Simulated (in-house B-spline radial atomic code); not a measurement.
# Np⁴²⁺: excited configurations

How much energy does it take to promote electrons of Np⁴²⁺ to other shells? Each configuration is solved by itself and compared with the reference.

The numbers are computed with in-house B-spline radial atomic code version 1 (Dirac-Hartree-Fock, average of configuration, Fermi nucleus, basis-set limit), except any that are marked as measured or tabulated.

## Step 1: What is computed

```
element       : neptunium (Z = 93)
charge        : +42
electrons     : 51
configuration : [Kr] 4d10 4f5
Hamiltonian   : Dirac-Coulomb
nucleus       : Fermi, rms radius 5.744 fm
```

Outer shells as boxes (Hund's rule):

[Kr] 4d10 4f5
```
[Kr] core
4d [↑↓][↑↓][↑↓][↑↓][↑↓]
4f [↑ ][↑ ][↑ ][↑ ][↑ ][  ][  ]
```

The boxes draw the filling by Hund's rule, which heavy ions in jj coupling don't follow; these runs average over all states of the configuration.

Settings, as recorded:

```ini
Z = 93
electrons = 51.0
configuration = [Kr] 4d10 4f5
hamiltonian = dirac
method = hf
spin_polarised = False
nucleus = fermi
rms_radius = 5.743554869145866
mass_number = 237
atomic_mass = 237.04817164
speed_of_light = 137.035999084
```

The reference is known from an earlier run: -27791.472706 hartree in all. Up to eight levels, counted from the top:

| orbital | occupation | energy (eV) | <r> (bohr) |
| --- | --- | --- | --- |
| 3d5/2 | 6 | -5423.11 | 0.1375 |
| 4s1/2 | 2 | -3099.61 | 0.3023 |
| 4p1/2 | 2 | -2929.41 | 0.2989 |
| 4p3/2 | 4 | -2647.09 | 0.3281 |
| 4d3/2 | 4 | -2376.60 | 0.3189 |
| 4d5/2 | 6 | -2321.79 | 0.3273 |
| 4f5/2 | 2.14286 | -2003.14 | 0.3011 |
| 4f7/2 | 2.85714 | -1987.66 | 0.3048 |

## Step 2: [Kr] 4d9 4f5 5p1

The settings differ from step 1 so:

```diff
@@ -2,3 +2,3 @@
 electrons = 51.0
-configuration = [Kr] 4d10 4f5
+configuration = [Kr] 4d9 4f5 5p1
 hamiltonian = dirac
```

Results of the run (chosen fields of its result record, rounded):

```text
{
  "status": "converged",
  "iterations": 8,
  "energy [hartree]": {"total": -27760.1197003, "kinetic": 34351.0437556, "nuclear": -68488.6845241, "coulomb": 6773.76088107, "exact_exchange": -396.2398129},
  "breit [hartree]": {"gaunt": 43.04541, "retardation": -4.501439, "frequency_dependence": -1.061112},
  "qed [hartree]": {"self_energy": 35.46419, "uehling": -8.993188, "wichmann_kroll": 0.4846805},
  "total_with_corrections [hartree]": -27695.6438527,
  "orbitals [hartree, bohr; first row names the columns]": [
    ["name", "occ", "eps", "<r>"],
    ["1s1/2", 2.0, -4458.3514, 0.01344],
    ["2s1/2", 2.0, -895.97568, 0.055583],
    ["2p1/2", 2.0, -865.66037, 0.044999],
    ["2p3/2", 4.0, -717.02451, 0.055317],
    ["3s1/2", 2.0, -277.49676, 0.14398],
    ["3p1/2", 2.0, -263.84723, 0.13524],
    ["3p3/2", 4.0, -228.74336, 0.15324],
    ["3d3/2", 4.0, -207.44813, 0.13228],
    ["3d5/2", 6.0, -200.41346, 0.13759],
    ["4s1/2", 2.0, -114.64975, 0.30154],
    ["4p1/2", 2.0, -108.37616, 0.29806],
    ["4p3/2", 4.0, -97.935157, 0.32714],
    ["4d3/2", 3.6, -88.09225, 0.3175],
    ["4d5/2", 5.4, -86.062215, 0.32584],
    ["4f5/2", 2.1429, -74.374907, 0.29946],
    ["4f7/2", 2.8571, -73.799663, 0.3031],
    ["5p1/2", 0.33333, -57.269219, 0.55021],
    ["5p3/2", 0.66667, -53.414665, 0.59153]
  ],
  "sum_r [bohr^k]": {"-1": 736.5947, "1": 10.47118, "2": 3.297246},
  "energy_minus_base [hartree]": 31.3530057,
  "energy_minus_base_with_corrections [hartree]": 31.3483171
}
```

It took 0.73 s on 1 thread, shared host.

energy_minus_base is the energy less that of the reference run.

## Step 3: Run with [Kr] 4d9 4f5 6g1

The settings differ from step 2 so:

```diff
@@ -2,3 +2,3 @@
 electrons = 51.0
-configuration = [Kr] 4d9 4f5 5p1
+configuration = [Kr] 4d9 4f5 6g1
 hamiltonian = dirac
```

Result record:

```text
{
  "status": "converged",
  "iterations": 8,
  "energy [hartree]": {"total": -27732.1872039, "kinetic": 34317.3801713, "nuclear": -68392.804876, "coulomb": 6738.93470459, "exact_exchange": -395.697203769},
  "breit [hartree]": {"gaunt": 42.97315, "retardation": -4.490185, "frequency_dependence": -1.058277},
  "qed [hartree]": {"self_energy": 35.45689, "uehling": -8.992663, "wichmann_kroll": 0.4846378},
  "total_with_corrections [hartree]": -27667.7763427,
  "orbitals [hartree, bohr; first row names the columns]": [
    ["name", "occ", "eps", "<r>"],
    ["1s1/2", 2.0, -4459.3423, 0.01344],
    ["2s1/2", 2.0, -896.83132, 0.05558],
    ["2p1/2", 2.0, -866.5372, 0.044996],
    ["2p3/2", 4.0, -717.87586, 0.055313],
    ["3s1/2", 2.0, -278.20816, 0.14395],
    ["3p1/2", 2.0, -264.56456, 0.13521],
    ["3p3/2", 4.0, -229.44052, 0.1532],
    ["3d3/2", 4.0, -208.17825, 0.13223],
    ["3d5/2", 6.0, -201.13701, 0.13754],
    ["4s1/2", 2.0, -115.21693, 0.30139],
    ["4p1/2", 2.0, -108.94073, 0.2979],
    ["4p3/2", 4.0, -98.484306, 0.32688],
    ["4d3/2", 3.6, -88.664541, 0.31713],
    ["4d5/2", 5.4, -86.630145, 0.32546],
    ["4f5/2", 2.1429, -74.964773, 0.299],
    ["4f7/2", 2.8571, -74.387656, 0.30264],
    ["6g7/2", 0.44444, -26.77865, 0.96005],
    ["6g9/2", 0.55556, -26.744182, 0.96213]
  ],
  "sum_r [bohr^k]": {"-1": 735.5638, "1": 10.84644, "2": 3.966338},
  "energy_minus_base [hartree]": 59.2855021,
  "energy_minus_base_with_corrections [hartree]": 59.2158271
}
```

Wall time 0.91 s (1 thread, shared host).

## Step 4: Run with [Kr] 4d9 4f5 8s1

The settings differ from step 3 so:

```diff
@@ -2,3 +2,3 @@
 electrons = 51.0
-configuration = [Kr] 4d9 4f5 6g1
+configuration = [Kr] 4d9 4f5 8s1
 hamiltonian = dirac
```

Result record:

```text
{
  "status": "converged",
  "iterations": 8,
  "energy [hartree]": {"total": -27724.5510492, "kinetic": 34312.3763391, "nuclear": -68355.7873497, "coulomb": 6714.44480285, "exact_exchange": -395.584841363},
  "breit [hartree]": {"gaunt": 42.98432, "retardation": -4.491456, "frequency_dependence": -1.058147},
  "qed [hartree]": {"self_energy": 35.4674, "uehling": -8.995329, "wichmann_kroll": 0.4847731},
  "total_with_corrections [hartree]": -27660.1221936,
  "orbitals [hartree, bohr; first row names the columns]": [
    ["name", "occ", "eps", "<r>"],
    ["1s1/2", 2.0, -4459.7801, 0.01344],
    ["2s1/2", 2.0, -897.29998, 0.05558],
    ["2p1/2", 2.0, -866.99686, 0.044996],
    ["2p3/2", 4.0, -718.34128, 0.055314],
    ["3s1/2", 2.0, -278.70965, 0.14396],
    ["3p1/2", 2.0, -265.05967, 0.13522],
    ["3p3/2", 4.0, -229.94018, 0.15321],
    ["3d3/2", 4.0, -208.67153, 0.13224],
    ["3d5/2", 6.0, -201.63181, 0.13755],
    ["4s1/2", 2.0, -115.7213, 0.3013],
    ["4p1/2", 2.0, -109.44031, 0.29782],
    ["4p3/2", 4.0, -98.976588, 0.32676],
    ["4d3/2", 3.6, -89.15558, 0.317],
    ["4d5/2", 5.4, -87.11931, 0.32531],
    ["4f5/2", 2.1429, -75.45796, 0.29883],
    ["4f7/2", 2.8571, -74.880373, 0.30246],
    ["8s1/2", 1.0, -19.122313, 1.6909]
  ],
  "sum_r [bohr^k]": {"-1": 735.1658, "1": 11.57335, "2": 6.097964},
  "energy_minus_base [hartree]": 66.9216568,
  "energy_minus_base_with_corrections [hartree]": 66.8699762
}
```

Run time: 0.81 s. Hardware: 1 thread, shared host.

Radial density 4πr²n(r) and radial functions P(r) = rR(r):

| r (bohr) | 4πr²n | 4d5/2 | 4f7/2 | 8s1/2 |
| --- | --- | --- | --- | --- |
| 0.00152 | 40.88 | 0.0001 | 0.0000 | 0.1031 |
| 0.00235 | 66.60 | 0.0004 | 0.0000 | 0.1282 |
| 0.00364 | 99.79 | 0.0015 | 0.0000 | 0.1492 |
| 0.00562 | 131.3 | 0.0051 | 0.0000 | 0.1538 |
| 0.00868 | 145.0 | 0.0165 | 0.0002 | 0.1226 |
| 0.0134 | 133.6 | 0.0509 | 0.0012 | 0.0342 |
| 0.0207 | 129.5 | 0.1457 | 0.0059 | -0.1085 |
| 0.0320 | 166.1 | 0.3712 | 0.0260 | -0.2255 |
| 0.0494 | 173.3 | 0.7828 | 0.1013 | -0.1457 |
| 0.0764 | 144.9 | 1.2122 | 0.3357 | 0.1799 |
| 0.118 | 170.8 | 0.9776 | 0.8737 | 0.2801 |
| 0.182 | 99.92 | -0.4959 | 1.6323 | -0.2546 |
| 0.282 | 95.77 | -1.9398 | 1.9278 | -0.1971 |
| 0.435 | 38.76 | -1.4156 | 1.1829 | 0.5116 |
| 0.672 | 1.716 | -0.2887 | 0.2723 | -0.5744 |
| 1.04 | 0.3815 | -0.0100 | 0.0132 | 0.6162 |
| 1.60 | 0.4652 | 0.0000 | 0.0001 | -0.6820 |
| 2.48 | 0.2003 | 0.0000 | 0.0000 | -0.4475 |
| 3.83 | 2.449e-05 | 0.0000 | 0.0000 | -0.0049 |
| 5.92 | 8.815e-09 | 0.0000 | 0.0000 | -0.0001 |

On the record's full grid the radial density has clear maxima near r = 0.0087, 0.040, 0.12, 0.28, 1.0, 2.0 bohr.

X-ray form factor of the spherical density:

| sinθ/λ (1/Å) | f (electrons) |
| --- | --- |
| 0 | 51.000 |
| 0.1 | 50.572 |
| 0.2 | 49.495 |
| 0.3 | 48.154 |
| 0.4 | 46.716 |
| 0.6 | 43.170 |
| 0.8 | 38.726 |
| 1 | 34.161 |
| 1.4 | 25.878 |
| 1.8 | 20.095 |
| 2.5 | 14.826 |
| 4 | 8.996 |
| 6 | 5.213 |

## Step 5: Configuration [Kr] 4d10 4f4 5g1

The settings differ from step 4 so:

```diff
@@ -2,3 +2,3 @@
 electrons = 51.0
-configuration = [Kr] 4d9 4f5 8s1
+configuration = [Kr] 4d10 4f4 5g1
 hamiltonian = dirac
```

Result record:

```text
{
  "status": "converged",
  "iterations": 8,
  "energy [hartree]": {"total": -27756.8113134, "kinetic": 34344.3197805, "nuclear": -68470.0872405, "coulomb": 6767.32443818, "exact_exchange": -398.368291547},
  "breit [hartree]": {"gaunt": 43.03885, "retardation": -4.499329, "frequency_dependence": -1.058628},
  "qed [hartree]": {"self_energy": 35.45783, "uehling": -8.992236, "wichmann_kroll": 0.4846153},
  "total_with_corrections [hartree]": -27692.3428514,
  "orbitals [hartree, bohr; first row names the columns]": [
    ["name", "occ", "eps", "<r>"],
    ["1s1/2", 2.0, -4458.5045, 0.01344],
    ["2s1/2", 2.0, -896.11326, 0.055587],
    ["2p1/2", 2.0, -865.78407, 0.045003],
    ["2p3/2", 4.0, -717.16324, 0.055324],
    ["3s1/2", 2.0, -277.76504, 0.14398],
    ["3p1/2", 2.0, -264.10111, 0.13524],
    ["3p3/2", 4.0, -228.99568, 0.15323],
    ["3d3/2", 4.0, -207.70389, 0.1321],
    ["3d5/2", 6.0, -200.67243, 0.13739],
    ["4s1/2", 2.0, -114.80072, 0.30134],
    ["4p1/2", 2.0, -108.54853, 0.29784],
    ["4p3/2", 4.0, -98.080922, 0.32683],
    ["4d3/2", 4.0, -88.153072, 0.31733],
    ["4d5/2", 6.0, -86.115724, 0.32571],
    ["4f5/2", 1.7143, -74.574695, 0.29893],
    ["4f7/2", 2.2857, -73.995563, 0.30258],
    ["5g7/2", 0.44444, -38.554712, 0.58589],
    ["5g9/2", 0.55556, -38.50932, 0.58744]
  ],
  "sum_r [bohr^k]": {"-1": 736.3947, "1": 10.49351, "2": 3.313827},
  "energy_minus_base [hartree]": 34.6613925,
  "energy_minus_base_with_corrections [hartree]": 34.6493184
}
```

Run time: 0.83 s. Hardware: 1 thread, shared host.

## Step 6: [Kr] 4d10 4f4 8d1

The settings differ from step 5 so:

```diff
@@ -2,3 +2,3 @@
 electrons = 51.0
-configuration = [Kr] 4d10 4f4 5g1
+configuration = [Kr] 4d10 4f4 8d1
 hamiltonian = dirac
```

Result record:

```text
{
  "status": "converged",
  "iterations": 8,
  "energy [hartree]": {"total": -27735.1987499, "kinetic": 34323.0890462, "nuclear": -68372.8148073, "coulomb": 6712.54403008, "exact_exchange": -398.017018876},
  "breit [hartree]": {"gaunt": 43.04637, "retardation": -4.500373, "frequency_dependence": -1.058736},
  "qed [hartree]": {"self_energy": 35.45827, "uehling": -8.992249, "wichmann_kroll": 0.484616},
  "total_with_corrections [hartree]": -27670.7235371,
  "orbitals [hartree, bohr; first row names the columns]": [
    ["name", "occ", "eps", "<r>"],
    ["1s1/2", 2.0, -4459.5512, 0.01344],
    ["2s1/2", 2.0, -897.17491, 0.055588],
    ["2p1/2", 2.0, -866.84142, 0.045003],
    ["2p3/2", 4.0, -718.22547, 0.055325],
    ["3s1/2", 2.0, -278.86958, 0.14399],
    ["3p1/2", 2.0, -265.20184, 0.13526],
    ["3p3/2", 4.0, -230.10338, 0.15324],
    ["3d3/2", 4.0, -208.80309, 0.13212],
    ["3d5/2", 6.0, -201.77391, 0.13741],
    ["4s1/2", 2.0, -115.90722, 0.30119],
    ["4p1/2", 2.0, -109.65348, 0.29768],
    ["4p3/2", 4.0, -99.170713, 0.32655],
    ["4d3/2", 4.0, -89.242048, 0.31699],
    ["4d5/2", 6.0, -87.200408, 0.32532],
    ["4f5/2", 1.7143, -75.665464, 0.29848],
    ["4f7/2", 2.2857, -75.085124, 0.30211],
    ["8d3/2", 0.4, -17.003709, 1.8332],
    ["8d5/2", 0.6, -16.851624, 1.8503]
  ],
  "sum_r [bohr^k]": {"-1": 735.3488, "1": 11.74322, "2": 6.731759},
  "energy_minus_base [hartree]": 56.2739561,
  "energy_minus_base_with_corrections [hartree]": 56.2686327
}
```

Run time: 0.8 s. Hardware: 1 thread, shared host.

## Step 7: Energies above the reference

| net move | configuration | energy above the reference (eV) | with Breit, QED, recoil (eV) | largest <r> (bohr) |
| --- | --- | --- | --- | --- |
| 4d → 5p | [Kr] 4d9 4f5 5p1 | 853.16 | 853.03 | 0.592 |
| 4f → 5g | [Kr] 4d10 4f4 5g1 | 943.18 | 942.86 | 0.587 |
| 4f → 8d | [Kr] 4d10 4f4 8d1 | 1531.29 | 1531.15 | 1.85 |
| 4d → 6g | [Kr] 4d9 4f5 6g1 | 1613.24 | 1611.34 | 0.962 |
| 4d → 8s | [Kr] 4d9 4f5 8s1 | 1821.03 | 1819.62 | 1.69 |

Quantum defects of the promoted electron, δ = n − ζ/√(−2ε) with ζ = 43 and ε its orbital energy in hartree:

| promotion | δ |
| --- | --- |
| 4d → 5p | 0.889 |
| 4f → 5g | 0.102 |
| 4f → 8d | 0.606 |
| 4d → 6g | 0.122 |
| 4d → 8s | 1.047 |

**Reading.** The lowest of them is 4d → 5p at 853.16 eV and the highest 4d → 8s at 1821.03 eV. Of those tabulated, the defect is largest for 8s (1.05) and least for 5g (0.10). These are averages over configurations, without correlation, not spectroscopic levels.
